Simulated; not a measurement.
# C₈H₁₄ClHfNO: one molecule under many settings

How do the results and run time of C₈H₁₄ClHfNO respond when the settings are drawn wide?

Program: an electronic-structure code, Gaussian basis. Level of theory: the settings change from run to run. These are calculated values, not measurements.

## (1) The geometry

An earlier PBE0-D4 in a triple-zeta def2 set relaxation fixed the geometry. Hf takes a core potential in def2 sets; no spin-orbit term is included.

26 atoms, charge 0, spin multiplicity 1.

Atoms are counted from 1 here; the program's logs count them from 0.

Bond lengths: C1–O2 1.387 Å, C1–H13 1.095 Å, C1–H14 1.097 Å, C1–H15 1.095 Å, O2–Hf3 1.912 Å, Hf3–Cl4 2.403 Å, Hf3–N5 2.033 Å, Hf3–C8 2.519 Å, Hf3–C9 2.514 Å, Hf3–C10 2.526 Å, Hf3–C11 2.558 Å, Hf3–C12 2.560 Å, N5–C6 1.441 Å, N5–C7 1.441 Å, C6–H16 1.100 Å, C6–H17 1.101 Å, C6–H18 1.091 Å, C7–H19 1.099 Å and more. Angles: O2–C1–H13 110.3°, O2–C1–H14 111.2°, O2–C1–H15 110.5°, H13–C1–H14 108.2°, H13–C1–H15 108.2°, H14–C1–H15 108.3°, C1–O2–Hf3 159.6°, O2–Hf3–Cl4 107.5°, O2–Hf3–N5 102.1°, O2–Hf3–C8 91.1°, O2–Hf3–C9 121.4°, O2–Hf3–C10 141.5°, O2–Hf3–C11 116.3°, O2–Hf3–C12 88.8°, Cl4–Hf3–N5 104.0°, Cl4–Hf3–C8 139.1°, Cl4–Hf3–C9 125.8°, Cl4–Hf3–C10 93.9° and more.

## (2) SPW92/def2-TZVP

Set apart from the defaults: unrestricted orbitals, atoms shaken by 0.08 Å.

in.yaml reads:

```yaml
crystal:
  periodic: [false, false, false]
  atoms:
    - {symbol: C, position_ang: [-1.289153, -2.572732, -1.691784]}
    - {symbol: O, position_ang: [-0.859627, -1.255084, -1.359364]}
    - {symbol: Hf, position_ang: [0.219084, 0.131352, -0.835794]}
    - {symbol: Cl, position_ang: [0.855450, 1.438263, -2.722925]}
    - {symbol: N, position_ang: [-1.305453, 1.396628, 0.332503]}
    - {symbol: C, position_ang: [-2.470928, 1.043957, 0.557775]}
    - {symbol: C, position_ang: [-0.602924, 2.605300, 0.931973]}
    - {symbol: C, position_ang: [1.272115, -1.395632, 0.950306]}
    - {symbol: C, position_ang: [1.409230, -0.074074, 1.383316]}
    - {symbol: C, position_ang: [2.519569, 0.508032, 0.571729]}
    - {symbol: C, position_ang: [2.669399, -0.496854, -0.669584]}
    - {symbol: C, position_ang: [1.966568, -1.669201, -0.030086]}
    - {symbol: H, position_ang: [-2.288942, -2.728622, -1.231711]}
    - {symbol: H, position_ang: [-0.684258, -3.193558, -1.019141]}
    - {symbol: H, position_ang: [-1.320541, -2.671788, -2.710237]}
    - {symbol: H, position_ang: [-3.083037, 1.864257, 0.088154]}
    - {symbol: H, position_ang: [-2.626305, 0.944380, 1.622351]}
    - {symbol: H, position_ang: [-2.695368, 0.266583, 0.036855]}
    - {symbol: H, position_ang: [-1.417303, 3.388830, 0.337621]}
    - {symbol: H, position_ang: [0.296330, 2.972652, 0.490476]}
    - {symbol: H, position_ang: [-0.861035, 2.548994, 1.733830]}
    - {symbol: H, position_ang: [0.639548, -2.281862, 1.599585]}
    - {symbol: H, position_ang: [1.132931, 0.394823, 2.365147]}
    - {symbol: H, position_ang: [2.753784, 1.564818, 0.549755]}
    - {symbol: H, position_ang: [3.445074, -0.381162, -1.303338]}
    - {symbol: H, position_ang: [2.036216, -2.426329, -0.635792]}
basis:
  gaussian: {orbitals: def2-TZVP}
magnetization: {spin_polarized: true, initial_magnetization: 0}
hamiltonian: {xc: {name: SPW92}}
```

On the command line:

```console
$ dft run in.yaml --threads 11 --pin off --events-out ev --progress --plain --max-ram 174080MiB --backend cuda --devices 0, --max-vram 75GiB
```

The program printed:

```text
Functional definition: SPW92
  name "SPW92"
  cite "Dirac, Proc. Camb. Phil. Soc. 26, 376 (1930) doi:10.1017/S0305004100016108"
  cite "Slater, Phys. Rev. 81, 385 (1951) doi:10.1103/PhysRev.81.385"
  cite "Perdew & Wang, Phys. Rev. B 45, 13244 (1992) doi:10.1103/PhysRevB.45.13244"
  exchange = slater_x
  correlation = pw_c
2963 factors; their error is unknown
mean field evaluation 1: about -25695.6120 eV, gradient 1.0e2 eV
mean field evaluation 2: about -25372.0430 eV, gradient 2.6e2 eV
mean field evaluation 4: about -25723.1719 eV, gradient 6.6e1 eV
mean field evaluation 8: about -25743.3920 eV, gradient 2.1e0 eV
mean field evaluation 16: about -25743.3344 eV, gradient 3.0e-2 eV
mean field -25743.33434504 eV, -946.0500877214 hartree, gradient 3.3e-5 eV, S^2 0.000000; 0 other end points of the search recorded, 0 dependent functions left out
reference -25743.33440425 eV, -946.0500898972 hartree; 53, 53 occupied and 418, 418 virtual orbitals, 2963 factors
Total energy: -25743.33440425 eV, -946.0500898972 hartree
```

Run time: 10 s. Hardware: 1 × H100 with 11 threads of AMD EPYC 7R13, shared host; peak host memory 1.1 GiB.

⟨S²⟩ 0.000.

## (3) r2SCAN50/def2-TZVP

Set apart from the defaults: charge -1, multiplicity 2, a grid of angular degree 47, D3(BJ) dispersion.

in.yaml reads:

```yaml
crystal:
  periodic: [false, false, false]
  atoms:
    - {symbol: C, position_ang: [-1.322226, -2.562368, -1.611994]}
    - {symbol: O, position_ang: [-0.886359, -1.277830, -1.322904]}
    - {symbol: Hf, position_ang: [0.244180, 0.133351, -0.700202]}
    - {symbol: Cl, position_ang: [0.939336, 1.400887, -2.619482]}
    - {symbol: N, position_ang: [-1.077818, 1.354883, 0.245337]}
    - {symbol: C, position_ang: [-2.463239, 1.077263, 0.528450]}
    - {symbol: C, position_ang: [-0.651152, 2.611615, 0.806880]}
    - {symbol: C, position_ang: [1.244541, -1.376168, 1.050109]}
    - {symbol: C, position_ang: [1.494597, -0.051601, 1.472527]}
    - {symbol: C, position_ang: [2.397607, 0.530231, 0.558163]}
    - {symbol: C, position_ang: [2.720231, -0.441656, -0.418311]}
    - {symbol: C, position_ang: [2.015360, -1.618508, -0.110230]}
    - {symbol: H, position_ang: [-2.359210, -2.695262, -1.284997]}
    - {symbol: H, position_ang: [-0.704450, -3.314115, -1.105472]}
    - {symbol: H, position_ang: [-1.277284, -2.748865, -2.689998]}
    - {symbol: H, position_ang: [-3.117068, 1.864640, 0.126175]}
    - {symbol: H, position_ang: [-2.655471, 1.018201, 1.611127]}
    - {symbol: H, position_ang: [-2.766993, 0.130170, 0.079011]}
    - {symbol: H, position_ang: [-1.243077, 3.447639, 0.408281]}
    - {symbol: H, position_ang: [0.394963, 2.822125, 0.562519]}
    - {symbol: H, position_ang: [-0.749338, 2.630308, 1.903905]}
    - {symbol: H, position_ang: [0.582690, -2.081198, 1.532495]}
    - {symbol: H, position_ang: [1.056613, 0.433594, 2.332003]}
    - {symbol: H, position_ang: [2.780718, 1.540073, 0.592471]}
    - {symbol: H, position_ang: [3.370427, -0.290415, -1.266614]}
    - {symbol: H, position_ang: [2.032422, -2.536975, -0.679260]}
basis:
  gaussian: {orbitals: def2-TZVP, final_grid: {core_spheres: 20, valence_spheres: 16, degree: 47}}
total_charge: -1
magnetization: {spin_polarized: true, initial_magnetization: 1}
hamiltonian: {xc: {name: r2SCAN50}, dispersion: d3bj}
```

Same command.

The program printed (excerpt; [...] marks lines left out):

```text
Warning: the engine holds no damping parameters fitted to this dispersion correction and functional, so the run takes those fitted to r2scan50 beside the three-body term, which d3bj leaves out (hamiltonian.dispersion, under Limitations)
Functional definition: r2SCAN50
  name "r2SCAN50"
  cite "Bursch, Neugebauer, Ehlert & Grimme, J. Chem. Phys. 156, 134105 (2022) doi:10.1063/5.0086040"
  cite "Furness, Kaplan, Ning, Perdew & Sun, J. Phys. Chem. Lett. 11, 8208 (2020) doi:10.1021/acs.jpclett.0c02405"
  cite "Furness, Kaplan, Ning, Perdew & Sun, J. Phys. Chem. Lett. 11, 9248 (2020) doi:10.1021/acs.jpclett.0c03077"
  parent r2scan
[...]
3472 factors; their error is unknown
[...]
mean field -25888.12761468 eV, -951.3711422365 hartree, gradient 9.3e-6 eV, S^2 0.755774; 6 other end points of the search recorded, 0 dependent functions left out
reference -25888.12762727 eV, -951.3711426989 hartree; 54, 53 occupied and 417, 418 virtual orbitals, 3472 factors
Total energy: -25888.47201509 eV, -951.3837987178 hartree
```

Wall time 15 s (1 × H100 with 11 threads of AMD EPYC 7R13, shared host); peak host memory 1.6 GiB.

⟨S²⟩ 0.756.

## (4) rPW86-PBE/def2-SVPD

Set apart from the defaults: atoms shaken by 0.08 Å.

in.yaml reads:

```yaml
crystal:
  periodic: [false, false, false]
  atoms:
    - {symbol: C, position_ang: [-1.374481, -2.596822, -1.648177]}
    - {symbol: O, position_ang: [-0.878824, -1.223516, -1.285991]}
    - {symbol: Hf, position_ang: [0.194862, 0.132655, -0.769963]}
    - {symbol: Cl, position_ang: [1.037942, 1.586663, -2.726592]}
    - {symbol: N, position_ang: [-1.066279, 1.378859, 0.124958]}
    - {symbol: C, position_ang: [-2.441077, 1.038942, 0.453983]}
    - {symbol: C, position_ang: [-0.630787, 2.609230, 0.719189]}
    - {symbol: C, position_ang: [1.228328, -1.289520, 1.068003]}
    - {symbol: C, position_ang: [1.536178, 0.039885, 1.530745]}
    - {symbol: C, position_ang: [2.412423, 0.545053, 0.575285]}
    - {symbol: C, position_ang: [2.785946, -0.530878, -0.485003]}
    - {symbol: C, position_ang: [2.034764, -1.670904, -0.121489]}
    - {symbol: H, position_ang: [-2.392407, -2.580008, -1.249355]}
    - {symbol: H, position_ang: [-0.644641, -3.289315, -1.191874]}
    - {symbol: H, position_ang: [-1.203782, -2.709967, -2.777340]}
    - {symbol: H, position_ang: [-3.200134, 1.867033, 0.220490]}
    - {symbol: H, position_ang: [-2.747979, 1.004277, 1.671920]}
    - {symbol: H, position_ang: [-2.860358, 0.246007, 0.051991]}
    - {symbol: H, position_ang: [-1.240863, 3.388511, 0.398433]}
    - {symbol: H, position_ang: [0.351217, 2.690790, 0.387926]}
    - {symbol: H, position_ang: [-0.795911, 2.513958, 1.978269]}
    - {symbol: H, position_ang: [0.595864, -2.077466, 1.411773]}
    - {symbol: H, position_ang: [1.014425, 0.431139, 2.351575]}
    - {symbol: H, position_ang: [2.915898, 1.388564, 0.673544]}
    - {symbol: H, position_ang: [3.374041, -0.340024, -1.333046]}
    - {symbol: H, position_ang: [2.146135, -2.575202, -0.765578]}
basis:
  gaussian: {orbitals: def2-SVPD}
hamiltonian: {xc: {name: rPW86-PBE}}
output: {forces: true}
```

Same command.

The program printed (excerpt; [...] marks lines left out):

```text
Functional definition: rPW86-PBE
  name "rPW86-PBE"
  cite "Murray, Lee & Langreth, J. Chem. Theory Comput. 5, 2754 (2009) doi:10.1021/ct900365q"
  cite "Perdew, Burke & Ernzerhof, Phys. Rev. Lett. 77, 3865 (1996) doi:10.1103/PhysRevLett.77.3865"
  parent pbe
[...]
3204 factors; their error is unknown
[...]
mean field -25920.88766436 eV, -952.5750518565 hartree, gradient 1.0e-5 eV, S^2 0.000000; 0 other end points of the search recorded, 0 dependent functions left out
[...]
reference -25920.88785692 eV, -952.5750589328 hartree; 53, 53 occupied and 324, 324 virtual orbitals, 3204 factors
Total energy: -25920.88785692 eV, -952.5750589328 hartree
Atom 0 at    -1.374481    -2.596822    -1.648177 Å, force     1.889110     2.018621    -0.743140 eV/Å
Atom 1 at    -0.878824    -1.223516    -1.285991 Å, force    -2.881629    -4.376878    -1.913155 eV/Å
[...]
Atom 16 at    -2.747979     1.004277     1.671920 Å, force     1.345954    -0.242607    -2.244341 eV/Å
Atom 17 at    -2.860358     0.246007     0.051991 Å, force    -1.543647    -4.694065    -2.378468 eV/Å
Atom 18 at    -1.240863     3.388511     0.398433 Å, force    -1.231162     2.105031    -0.694759 eV/Å
Atom 19 at     0.351217     2.690790     0.387926 Å, force     2.479540     1.093361    -0.015288 eV/Å
Atom 20 at    -0.795911     2.513958     1.978269 Å, force     0.802392     0.483022    -2.796240 eV/Å
Atom 21 at     0.595864    -2.077466     1.411773 Å, force    -0.853457    -0.269285     1.090961 eV/Å
Atom 22 at     1.014425     0.431139     2.351575 Å, force    -0.448485     1.125944     1.360413 eV/Å
Atom 23 at     2.915898     1.388564     0.673544 Å, force     2.325846     4.484412     0.151299 eV/Å
Atom 24 at     3.374041    -0.340024    -1.333046 Å, force     1.090900     0.197724    -1.236173 eV/Å
Atom 25 at     2.146135    -2.575202    -0.765578 Å, force    -0.689132     0.139570     0.862436 eV/Å
Dipole moment:    -0.483068    -0.755410     0.478767 e Å
```

Wall time 9 s (1 × H100 with 11 threads of AMD EPYC 7R13, shared host); peak host memory 1.1 GiB.

Largest force 7.318 eV/Å, dipole 4.88 D.

## (5) SVWN5/def2-SVPD

in.yaml reads:

```yaml
crystal:
  periodic: [false, false, false]
  atoms:
    - {symbol: C, position_ang: [-1.322226, -2.562368, -1.611994]}
    - {symbol: O, position_ang: [-0.886359, -1.277830, -1.322904]}
    - {symbol: Hf, position_ang: [0.244180, 0.133351, -0.700202]}
    - {symbol: Cl, position_ang: [0.939336, 1.400887, -2.619482]}
    - {symbol: N, position_ang: [-1.077818, 1.354883, 0.245337]}
    - {symbol: C, position_ang: [-2.463239, 1.077263, 0.528450]}
    - {symbol: C, position_ang: [-0.651152, 2.611615, 0.806880]}
    - {symbol: C, position_ang: [1.244541, -1.376168, 1.050109]}
    - {symbol: C, position_ang: [1.494597, -0.051601, 1.472527]}
    - {symbol: C, position_ang: [2.397607, 0.530231, 0.558163]}
    - {symbol: C, position_ang: [2.720231, -0.441656, -0.418311]}
    - {symbol: C, position_ang: [2.015360, -1.618508, -0.110230]}
    - {symbol: H, position_ang: [-2.359210, -2.695262, -1.284997]}
    - {symbol: H, position_ang: [-0.704450, -3.314115, -1.105472]}
    - {symbol: H, position_ang: [-1.277284, -2.748865, -2.689998]}
    - {symbol: H, position_ang: [-3.117068, 1.864640, 0.126175]}
    - {symbol: H, position_ang: [-2.655471, 1.018201, 1.611127]}
    - {symbol: H, position_ang: [-2.766993, 0.130170, 0.079011]}
    - {symbol: H, position_ang: [-1.243077, 3.447639, 0.408281]}
    - {symbol: H, position_ang: [0.394963, 2.822125, 0.562519]}
    - {symbol: H, position_ang: [-0.749338, 2.630308, 1.903905]}
    - {symbol: H, position_ang: [0.582690, -2.081198, 1.532495]}
    - {symbol: H, position_ang: [1.056613, 0.433594, 2.332003]}
    - {symbol: H, position_ang: [2.780718, 1.540073, 0.592471]}
    - {symbol: H, position_ang: [3.370427, -0.290415, -1.266614]}
    - {symbol: H, position_ang: [2.032422, -2.536975, -0.679260]}
basis:
  gaussian: {orbitals: def2-SVPD}
hamiltonian: {xc: {name: SVWN5}}
output: {forces: true}
```

The command is unchanged.

The program printed (excerpt; [...] marks lines left out):

```text
Functional definition: SVWN5
  name "SVWN5"
  cite "Dirac, Proc. Camb. Phil. Soc. 26, 376 (1930) doi:10.1017/S0305004100016108"
  cite "Slater, Phys. Rev. 81, 385 (1951) doi:10.1103/PhysRev.81.385"
  cite "Vosko, Wilk & Nusair, Can. J. Phys. 58, 1200 (1980) doi:10.1139/p80-159"
[...]
3204 factors; their error is unknown
[...]
mean field -25735.66777062 eV, -945.7683463081 hartree, gradient 3.5e-5 eV, S^2 0.000000; 0 other end points of the search recorded, 0 dependent functions left out
[...]
reference -25735.66784092 eV, -945.7683488918 hartree; 53, 53 occupied and 324, 324 virtual orbitals, 3204 factors
Total energy: -25735.66784092 eV, -945.7683488918 hartree
Atom 0 at    -1.322226    -2.562368    -1.611994 Å, force     0.254396     0.750540     0.167176 eV/Å
Atom 1 at    -0.886359    -1.277830    -1.322904 Å, force    -0.082000    -0.207298     0.001779 eV/Å
[...]
Atom 16 at    -2.655471     1.018201     1.611127 Å, force    -0.073343    -0.012399     0.536791 eV/Å
Atom 17 at    -2.766993     0.130170     0.079011 Å, force    -0.145292    -0.516504    -0.250300 eV/Å
Atom 18 at    -1.243077     3.447639     0.408281 Å, force    -0.307216     0.401349    -0.214760 eV/Å
Atom 19 at     0.394963     2.822125     0.562519 Å, force     0.552473     0.089552    -0.135338 eV/Å
Atom 20 at    -0.749338     2.630308     1.903905 Å, force    -0.071003    -0.013946     0.544382 eV/Å
Atom 21 at     0.582690    -2.081198     1.532495 Å, force    -0.404766    -0.434571     0.297873 eV/Å
Atom 22 at     1.056613     0.433594     2.332003 Å, force    -0.285154     0.314490     0.542982 eV/Å
Atom 23 at     2.780718     1.540073     0.592471 Å, force     0.232718     0.628359     0.016475 eV/Å
Atom 24 at     3.370427    -0.290415    -1.266614 Å, force     0.402817     0.099887    -0.535104 eV/Å
Atom 25 at     2.032422    -2.536975    -0.679260 Å, force     0.009656    -0.571445    -0.351183 eV/Å
Dipole moment:    -0.241208    -0.424505     0.539373 e Å
```

Run time: 8 s. Hardware: 1 × H100 with 11 threads of AMD EPYC 7R13, shared host; peak host memory 0.97 GiB.

Largest force 0.860 eV/Å, dipole 3.49 D.

## (6) r2SCANh/def2-TZVPP

Changes to in.yaml since step 5:

```diff
@@ -30,4 +30,4 @@
 basis:
-  gaussian: {orbitals: def2-SVPD}
-hamiltonian: {xc: {name: SVWN5}}
+  gaussian: {orbitals: def2-TZVPP}
+hamiltonian: {xc: {name: r2SCANh}}
 output: {forces: true}
```

Launched as before.

The program printed (excerpt; [...] marks lines left out):

```text
Functional definition: r2SCANh
  name "r2SCANh"
  cite "Bursch, Neugebauer, Ehlert & Grimme, J. Chem. Phys. 156, 134105 (2022) doi:10.1063/5.0086040"
  cite "Furness, Kaplan, Ning, Perdew & Sun, J. Phys. Chem. Lett. 11, 8208 (2020) doi:10.1021/acs.jpclett.0c02405"
  cite "Furness, Kaplan, Ning, Perdew & Sun, J. Phys. Chem. Lett. 11, 9248 (2020) doi:10.1021/acs.jpclett.0c03077"
  parent r2scan
[...]
3224 factors; their error is unknown
[...]
mean field -25893.37574079 eV, -951.5640073137 hartree, gradient 4.3e-5 eV, S^2 0.000000; 0 other end points of the search recorded, 0 dependent functions left out
[...]
reference -25893.37575766 eV, -951.5640079335 hartree; 53, 53 occupied and 551, 551 virtual orbitals, 3224 factors
Total energy: -25893.37575766 eV, -951.5640079335 hartree
Atom 0 at    -1.322226    -2.562368    -1.611994 Å, force    -0.087059    -0.230809    -0.061324 eV/Å
[...]
Atom 16 at    -2.655471     1.018201     1.611127 Å, force     0.011073     0.009412    -0.063145 eV/Å
Atom 17 at    -2.766993     0.130170     0.079011 Å, force     0.024567     0.066242     0.030943 eV/Å
Atom 18 at    -1.243077     3.447639     0.408281 Å, force     0.031337    -0.054293     0.024924 eV/Å
Atom 19 at     0.394963     2.822125     0.562519 Å, force    -0.064733    -0.021997     0.013089 eV/Å
Atom 20 at    -0.749338     2.630308     1.903905 Å, force     0.000674    -0.001672    -0.062825 eV/Å
Atom 21 at     0.582690    -2.081198     1.532495 Å, force     0.042827     0.045138    -0.032144 eV/Å
Atom 22 at     1.056613     0.433594     2.332003 Å, force     0.027345    -0.031719    -0.059509 eV/Å
Atom 23 at     2.780718     1.540073     0.592471 Å, force    -0.025485    -0.069731    -0.003387 eV/Å
Atom 24 at     3.370427    -0.290415    -1.266614 Å, force    -0.048957    -0.010077     0.059899 eV/Å
Atom 25 at     2.032422    -2.536975    -0.679260 Å, force    -0.004007     0.062838     0.036720 eV/Å
Dipole moment:    -0.156264    -0.427835     0.542247 e Å
```

Wall time 9 s (1 × H100 with 11 threads of AMD EPYC 7R13, shared host); peak host memory 1.4 GiB.

Largest force 0.254 eV/Å, dipole 3.40 D.

## (7) wPBEh/def2-TZVPP

This run has coordinates scaled by 1.05.

in.yaml reads:

```yaml
crystal:
  periodic: [false, false, false]
  atoms:
    - {symbol: C, position_ang: [-1.388337, -2.690487, -1.692594]}
    - {symbol: O, position_ang: [-0.930677, -1.341721, -1.389049]}
    - {symbol: Hf, position_ang: [0.256389, 0.140019, -0.735212]}
    - {symbol: Cl, position_ang: [0.986303, 1.470931, -2.750456]}
    - {symbol: N, position_ang: [-1.131709, 1.422628, 0.257604]}
    - {symbol: C, position_ang: [-2.586401, 1.131126, 0.554872]}
    - {symbol: C, position_ang: [-0.683710, 2.742196, 0.847224]}
    - {symbol: C, position_ang: [1.306768, -1.444976, 1.102615]}
    - {symbol: C, position_ang: [1.569326, -0.054181, 1.546153]}
    - {symbol: C, position_ang: [2.517488, 0.556743, 0.586071]}
    - {symbol: C, position_ang: [2.856243, -0.463738, -0.439227]}
    - {symbol: C, position_ang: [2.116129, -1.699433, -0.115742]}
    - {symbol: H, position_ang: [-2.477171, -2.830025, -1.349247]}
    - {symbol: H, position_ang: [-0.739672, -3.479821, -1.160745]}
    - {symbol: H, position_ang: [-1.341149, -2.886308, -2.824497]}
    - {symbol: H, position_ang: [-3.272921, 1.957871, 0.132484]}
    - {symbol: H, position_ang: [-2.788244, 1.069111, 1.691684]}
    - {symbol: H, position_ang: [-2.905343, 0.136679, 0.082961]}
    - {symbol: H, position_ang: [-1.305231, 3.620021, 0.428695]}
    - {symbol: H, position_ang: [0.414711, 2.963231, 0.590645]}
    - {symbol: H, position_ang: [-0.786805, 2.761823, 1.999100]}
    - {symbol: H, position_ang: [0.611825, -2.185258, 1.609120]}
    - {symbol: H, position_ang: [1.109443, 0.455273, 2.448603]}
    - {symbol: H, position_ang: [2.919753, 1.617076, 0.622095]}
    - {symbol: H, position_ang: [3.538948, -0.304935, -1.329944]}
    - {symbol: H, position_ang: [2.134043, -2.663823, -0.713223]}
basis:
  gaussian: {orbitals: def2-TZVPP}
hamiltonian: {xc: {name: wPBEh}}
output: {forces: true}
```

Launched as before.

The program printed (excerpt; [...] marks lines left out):

```text
Functional definition: wPBEh
  name "wPBEh"
  cite "Heyd, Scuseria & Ernzerhof, J. Chem. Phys. 118, 8207 (2003) doi:10.1063/1.1564060"
  cite "Krukau, Vydrov, Izmaylov & Scuseria, J. Chem. Phys. 125, 224106 (2006) doi:10.1063/1.2404663"
  cite "Heyd & Scuseria, J. Chem. Phys. 120, 7274 (2004) doi:10.1063/1.1668634"
  cite "Ernzerhof & Perdew, J. Chem. Phys. 109, 3313 (1998) doi:10.1063/1.476928"
  cite "Perdew, Burke & Ernzerhof, Phys. Rev. Lett. 77, 3865 (1996) doi:10.1103/PhysRevLett.77.3865"
  parent pbe
[...]
3301 factors; their error is unknown
202 factors; integrals over basis functions are off by at most 2.9e-7 eV
[...]
mean field -25882.41926912 eV, -951.1613644062 hartree, gradient 8.6e-5 eV, S^2 0.000000; 0 other end points of the search recorded, 0 dependent functions left out
[...]
Atom 16 at    -2.788244     1.069111     1.691684 Å, force     0.356263     0.099535    -1.587261 eV/Å
Atom 17 at    -2.905343     0.136679     0.082961 Å, force     0.576538     1.418220     0.634943 eV/Å
Atom 18 at    -1.305231     3.620021     0.428695 Å, force     0.836065    -1.289586     0.554332 eV/Å
Atom 19 at     0.414711     2.963231     0.590645 Å, force    -1.559488    -0.416102     0.312082 eV/Å
Atom 20 at    -0.786805     2.761823     1.999100 Å, force     0.119764    -0.088683    -1.616734 eV/Å
Atom 21 at     0.611825    -2.185258     1.609120 Å, force     1.066649     1.136633    -0.776809 eV/Å
Atom 22 at     1.109443     0.455273     2.448603 Å, force     0.694564    -0.778840    -1.394553 eV/Å
Atom 23 at     2.919753     1.617076     0.622095 Å, force    -0.612177    -1.625711    -0.052112 eV/Å
Atom 24 at     3.538948    -0.304935    -1.329944 Å, force    -1.056947    -0.238358     1.358941 eV/Å
Atom 25 at     2.134043    -2.663823    -0.713223 Å, force    -0.032801     1.482966     0.912421 eV/Å
Dipole moment:    -0.116167    -0.474282     0.615089 e Å
```

It took 8 s on 1 × H100 with 11 threads of AMD EPYC 7R13, shared host; peak host memory 1.4 GiB.

Largest force 1.742 eV/Å, dipole 3.77 D.

[end of part 1 of 2]
